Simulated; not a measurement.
# Fe2As: a series of runs

Runs on Fe2As, each read by itself: gap and moments.

Method: DFT PBEsol+U, scalar-relativistic, plane waves, PAW.

### 1 The system as given

It takes space group P4/nmm (No. 129, tetragonal). Conventional cell: a = 3.627 Å, b = 3.627 Å, c = 5.973 Å, α = 90.00°, β = 90.00°, γ = 90.00°. Fe (site symmetry -4m2) has 4 As at 2.41 Å and 8 Fe at 2.56 to 2.68 Å as nearest neighbours. Around Fe (site symmetry 4mm) lie 5 As at 2.42 to 2.59 Å and 4 Fe at 2.68 Å. As (site symmetry 4mm) has 9 Fe at 2.41 to 2.59 Å as nearest neighbours.

As a file:

```
CELL_PARAMETERS angstrom
3.62700 0.00000 0.00000
0.00000 3.62700 0.00000
0.00000 0.00000 11.94600
ATOMIC_POSITIONS crystal
Fe 0.00000 0.00000 0.00000
Fe 0.00000 0.00000 0.50000
Fe 0.50000 0.50000 0.00000
Fe 0.50000 0.50000 0.50000
Fe 0.00000 0.50000 0.16500
Fe 0.00000 0.50000 0.66500
Fe 0.50000 0.00000 0.33500
Fe 0.50000 0.00000 0.83500
As 0.00000 0.50000 0.36750
As 0.00000 0.50000 0.86750
As 0.50000 0.00000 0.13250
As 0.50000 0.00000 0.63250
```

### 2 Fm

Contents of input.yaml:

```yaml
crystal:
  lattice:
    - [3.627, 0.0, 0.0]
    - [0.0, 3.627, 0.0]
    - [0.0, 0.0, 11.946]
  atoms:
    - { symbol: Fe, position: [0.0, 0.0, 0.0], spin: 2.0 }
    - { symbol: Fe, position: [0.0, 0.0, 0.5], spin: 2.0 }
    - { symbol: Fe, position: [0.5, 0.5, 0.0], spin: 2.0 }
    - { symbol: Fe, position: [0.5, 0.5, 0.5], spin: 2.0 }
    - { symbol: Fe, position: [0.0, 0.5, 0.165], spin: 2.0 }
    - { symbol: Fe, position: [0.0, 0.5, 0.665], spin: 2.0 }
    - { symbol: Fe, position: [0.5, 0.0, 0.335], spin: 2.0 }
    - { symbol: Fe, position: [0.5, 0.0, 0.835], spin: 2.0 }
    - { symbol: As, position: [0.0, 0.5, 0.3675] }
    - { symbol: As, position: [0.0, 0.5, 0.8675] }
    - { symbol: As, position: [0.5, 0.0, 0.1325] }
    - { symbol: As, position: [0.5, 0.0, 0.6325] }
magnetization:
  spin_polarized: true
scf:
  occupations: { method: gaussian, width: 0.05 }
output:
  forces: true
  stress: true
  populations: true
hamiltonian:
  hubbard: { sites: [{ species: Fe, l: d, u_eff: 1.0 }] }
  xc: pbesol
kpoints:
  mp_grid: { grid: [14, 14, 4] }
```

On the command line:

```console
$ dft run input.yaml --threads 2 --pin off --max-ram 6144MiB --backend cpu --events-out ev --progress --plain --runs-dir out
```

Log (excerpt; [...] marks lines left out):

```text
Warning: RAYON_NUM_THREADS=2 ignored (pool sized by the plan → 2); use --threads N
Fe: projections on atomic orbitals take those of the free atom [Ne] 3s2 3p6 3d6 4s2, of charge +0.00 (hamiltonian.pseudopotentials.projection_atoms); the dataset's partial waves leave at most 1.1e-6 of an orbital's norm unspanned inside its sphere
As: projections on atomic orbitals take those of the free atom [Ar] 3d10 4s2 4p3, of charge +0.00 (hamiltonian.pseudopotentials.projection_atoms); the dataset's partial waves leave at most 1.7e-6 of an orbital's norm unspanned inside its sphere
[...]
Pseudopotentials: kind: paw
Pseudopotential: Fe, paw, valence charge 16, recommended cutoff 420 eV (normal), Fe.paw
Pseudopotential: As, paw, valence charge 15, recommended cutoff 420 eV (normal), As.paw
Functional definition: PBEsol
[...]
Crystal: 12 atoms, lattice volume = 157.151 Å³
Basis set: ecut = 420 eV, 3063 PW (Γ), exchange–correlation on 50×50×160 points (8 copies of the dense FFT grid, shifted against one another)
Bands: 123, of which v1, the nominal top of the filled ones, is band 94 counted from 1 (93 counted from 0)
Symmetry: 32 space group operations
Space group: P4/nmm (ITA 129), of the structure as read, at distance tolerance 5.4e-5 Å
Magnetic group: BNS 129.411 (UNI 1071), of the structure as read, at distance tolerance 5.4e-5 Å
k-points: 108 of 784
[...]
Starting moments: Σ|m| = 16 μB on 8 of 12 sites
[...]
SCF iter   1: F=—  HF=-54838.973512 eV  |F-HF|=—  |Δ(HF+E_count)|=         —  Δρ=1.06e-1 (↑3.16e-2 ↓1.06e-1)  dr2=4.96e1  dr2_m=4.06e0  M=14.408 μB ∫|m|=15.612 μB  β_m=0.30  ethr=3.10e-3  ⟨swp⟩=5.7  Hψ=87327  notcnv=0  defer=220
[...]
WARN: the run takes no state from an SCF along what the orbitals of the run's state read of its open shells (or to have them read: on a GPU, or by another smearing), with 16 of the crystal's symmetry operations given up: the memory left no room for the minimisation of its SCF, so that no [...]
WARN: an SCF from antiferromagnetic starting moments (2.10, -2.10, 2.10, -2.10, 2.71, -2.71, -2.71, 2.71, 0.00, 0.00, 0.00, 0.00 Bohr magnetons, atom by atom) was not made, by what the run has read of turns of its moments that order reads lower: the deck asks for what bars it, or types [...]
SCF converged after 29 iterations
Magnetization: 18.6764 μB (103.3382 up, 84.6618 down)
Absolute magnetization: 19.9762 μB (∫|ρ↑−ρ↓|, with the PAW one-centre terms)
Spin contamination: 0.4360 ħ² per cell (⟨S²⟩ above its minimum at these occupations)
[...]
Free energy (F): -54837.183322 eV
[...]
E sigma→0 (E₀):  -54837.174018 eV
Entropy (-TS):   -0.018609 eV (-1.551 meV/atom)
Fermi energy:    17.295795 eV
[...]
--- Forces (eV/Å), atoms counted from 1 ---
  atom   1  Fe    -0.00000000     0.00000000     0.00000000
  atom   2  Fe    -0.00000000     0.00000000     0.00000000
  atom   3  Fe     0.00000000    -0.00000000     0.00000000
  atom   4  Fe     0.00000000    -0.00000000     0.00000000
  atom   5  Fe     0.00000000     0.00000000    -0.54095991
  atom   6  Fe     0.00000000     0.00000000    -0.54095991
  atom   7  Fe     0.00000000     0.00000000     0.54095991
  atom   8  Fe     0.00000000     0.00000000     0.54095991
[...]
--- Stress (GPa, compression-positive) ---
       -2.735246      -0.000000       0.000000
       -0.000000      -2.735246       0.000000
        0.000000       0.000000      -1.320499
  P = ⅓ Tr σ = -2.2637 GPa (-22.637 kbar)
--- Band table (eV; the first three rows and the last of 216) ---
[...]
Occupation matrices written to <dir>
--- Löwdin populations: 12 sites ---
  site symbol       q [e]    m [muB]
     0     Fe     15.6385     2.0874
     1     Fe     15.6385     2.0874
     2     Fe     15.6385     2.0874
     3     Fe     15.6385     2.0874
     4     Fe     15.4691     2.6996
     5     Fe     15.4691     2.6996
     6     Fe     15.4691     2.6996
     7     Fe     15.4691     2.6996
     8     As     15.4673    -0.0480
     9     As     15.4673    -0.0480
    10     As     15.4673    -0.0480
    11     As     15.4673    -0.0480
  spilling = 0.009046 (of n_electrons = 188.000000)
```

Caution: the run may have ended on a state that is not the lowest.

Wall time 18 min (2 threads of Intel Xeon Gold 6455B (Sapphire Rapids), shared host); peak memory 6 GiB.

### 3 Af2

input.yaml, as its differences from that of step 2:

```diff
@@ -6,9 +6,9 @@
   atoms:
-    - { symbol: Fe, position: [0.0, 0.0, 0.0], spin: 2.0 }
+    - { symbol: Fe, position: [0.0, 0.0, 0.0], spin: -2.0 }
     - { symbol: Fe, position: [0.0, 0.0, 0.5], spin: 2.0 }
-    - { symbol: Fe, position: [0.5, 0.5, 0.0], spin: 2.0 }
+    - { symbol: Fe, position: [0.5, 0.5, 0.0], spin: -2.0 }
     - { symbol: Fe, position: [0.5, 0.5, 0.5], spin: 2.0 }
     - { symbol: Fe, position: [0.0, 0.5, 0.165], spin: 2.0 }
-    - { symbol: Fe, position: [0.0, 0.5, 0.665], spin: 2.0 }
-    - { symbol: Fe, position: [0.5, 0.0, 0.335], spin: 2.0 }
+    - { symbol: Fe, position: [0.0, 0.5, 0.665], spin: -2.0 }
+    - { symbol: Fe, position: [0.5, 0.0, 0.335], spin: -2.0 }
     - { symbol: Fe, position: [0.5, 0.0, 0.835], spin: 2.0 }
```

On the command line:

```console
$ dft run input.yaml --threads 2 --pin off --max-ram 6144MiB --backend cpu --events-out ev --progress --plain --runs-dir out
```

Log (excerpt; [...] marks lines left out):

```text
Warning: RAYON_NUM_THREADS=2 ignored (pool sized by the plan → 2); use --threads N
Fe: projections on atomic orbitals take those of the free atom [Ne] 3s2 3p6 3d6 4s2, of charge +0.00 (hamiltonian.pseudopotentials.projection_atoms); the dataset's partial waves leave at most 1.1e-6 of an orbital's norm unspanned inside its sphere
As: projections on atomic orbitals take those of the free atom [Ar] 3d10 4s2 4p3, of charge +0.00 (hamiltonian.pseudopotentials.projection_atoms); the dataset's partial waves leave at most 1.7e-6 of an orbital's norm unspanned inside its sphere
[...]
Pseudopotentials: kind: paw
Pseudopotential: Fe, paw, valence charge 16, recommended cutoff 420 eV (normal), Fe.paw
Pseudopotential: As, paw, valence charge 15, recommended cutoff 420 eV (normal), As.paw
Functional definition: PBEsol
[...]
Crystal: 12 atoms, lattice volume = 157.151 Å³
Basis set: ecut = 420 eV, 3063 PW (Γ), exchange–correlation on 50×50×160 points (8 copies of the dense FFT grid, shifted against one another)
[...]
WARN: an SCF from ferromagnetic starting moments (2.00, 2.00, 2.00, 2.00, 2.66, 2.66, 2.66, 2.66, 0.00, 0.00, 0.00, 0.00 Bohr magnetons, atom by atom) was not made, by what the run has read of turns of its moments that order reads lower: the deck asks for what bars it, or types moments [...]
  atom   3  Fe     0.00000000     0.00000000    -0.00000000
  atom   4  Fe     0.00000000     0.00000000    -0.00000000
  atom   5  Fe     0.00000000     0.00000000     0.00581483
  atom   6  Fe     0.00000000     0.00000000     0.00581483
  atom   7  Fe     0.00000000     0.00000000    -0.00581483
  atom   8  Fe     0.00000000     0.00000000    -0.00581483
[...]
--- Stress (GPa, compression-positive) ---
       -4.893507       0.000000       0.000000
        0.000000      -4.893507       0.000000
        0.000000       0.000000      -3.822898
  P = ⅓ Tr σ = -4.5366 GPa (-45.366 kbar)
--- Band table (eV; the first three rows and the last of 216) ---
[...]
Occupation matrices written to <dir>
--- Löwdin populations: 12 sites ---
  site symbol       q [e]    m [muB]
     0     Fe     15.6869    -1.5050
     1     Fe     15.6869     1.5050
     2     Fe     15.6869    -1.5050
     3     Fe     15.6869     1.5050
     4     Fe     15.4607     2.6917
     5     Fe     15.4607    -2.6917
     6     Fe     15.4607    -2.6917
     7     Fe     15.4607     2.6917
     8     As     15.4335    -0.0563
     9     As     15.4335     0.0563
    10     As     15.4335     0.0563
    11     As     15.4335    -0.0563
  spilling = 0.008912 (of n_electrons = 188.000000)
```

Caution: the run may have ended on a state that is not the lowest.

Run time: 5.3 min. Hardware: 2 threads of Intel Xeon Gold 6455B (Sapphire Rapids), shared host; peak memory 5.3 GiB.

(Part 1 of 2 ends here.)
